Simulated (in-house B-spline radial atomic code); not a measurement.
# Tl⁺: highest level by several methods

In exact Kohn-Sham theory the highest occupied level equals minus the energy to remove an electron. How near do common methods come for Tl⁺?

Method: scalar-relativistic (X2C), several functionals, spin-polarised; spherical all-electron atom at the radial basis limit. Code: in-house B-spline radial atomic code version 1.

### 1 The system

| Quantity | Value |
| --- | --- |
| element | thallium (Z = 81) |
| charge | +1 |
| electrons | 80 |
| configuration | [Xe] 4f14 5d10 6s2 |
| nucleus | Fermi, rms radius 5.476 fm |

The outer shells:

[Xe] 4f14 5d10 6s2
```
[Xe] core
4f [↑↓][↑↓][↑↓][↑↓][↑↓][↑↓][↑↓]
5d [↑↓][↑↓][↑↓][↑↓][↑↓]
6s [↑↓]
```

Where spins are not typed, each open shell is filled with up spins first.

### 2 PW91, a GGA

The run's settings:

```ini
Z = 81
electrons = 80.0
configuration = [Xe] 4f14 5d10 6s2
hamiltonian = x2c
method = pw91,pw91
spin_polarised = True
nucleus = fermi
rms_radius = 5.4759
mass_number = 205
atomic_mass = 204.974427318
speed_of_light = 137.035999084
```

### 3 TPSSh, a global hybrid

Settings: those of step 2 with these lines changed.

```diff
@@ -4,3 +4,3 @@
 hamiltonian = x2c
-method = pw91,pw91
+method = tpssh
 spin_polarised = True
```

### 4 revTPSS, a meta-GGA

Settings: those of step 3 with these lines changed.

```diff
@@ -4,3 +4,3 @@
 hamiltonian = x2c
-method = tpssh
+method = revtpss,revtpss
 spin_polarised = True
```

### 5 LDA (VWN5)

Settings: those of step 4 with these lines changed.

```diff
@@ -4,3 +4,3 @@
 hamiltonian = x2c
-method = revtpss,revtpss
+method = lda,vwn
 spin_polarised = True
```

**Question.** The tabulated ionisation energy is 20.4283 ± 0.0006 eV (measured; NIST Atomic Spectra Database). What does each method give, and which comes nearest?

The runs gave:

| method | rung | total energy (hartree) | −ε highest (eV) | −ε less tabulated (eV) |
| --- | --- | --- | --- | --- |
| LDA (VWN5) | LDA | -20237.3581 | 16.649 (6s up) | -3.779 |
| PW91 | GGA | -20251.4693 | 16.364 (6s up) | -4.064 |
| revTPSS | meta-GGA | -20246.9541 | 16.176 (6s up) | -4.252 |
| TPSSh | global hybrid | -20248.7789 | 16.519 (6s up) | -3.909 |

What this shows: The tabulated ionisation energy is 20.4283 ± 0.0006 eV (measured; NIST Atomic Spectra Database). LDA (VWN5) comes nearest (-3.779 eV) and revTPSS is farthest (-4.252 eV, 21 %). Mean absolute error by rung (exchange-only levels left out): LDA 3.78 eV, GGA 4.06 eV, meta-GGA 4.25 eV, global hybrid 3.91 eV. Relativistic terms that these runs lack can be as large as the gaps between close methods, so the nearest may be so by luck. Spin-orbit coupling is left out. Every semilocal functional puts the level too high: its potential dies off too fast far from the nucleus, because each electron partly repels itself. A difference of total energies usually does far better than −ε.

**Sources of the measured values.**

NIST Atomic Spectra Database reports: ionisation energy of Tl⁺ 20.4283 eV.

Timing: 4 timed runs behind this took 0.44 to 0.68 s of wall time each, on one thread (processor not recorded).
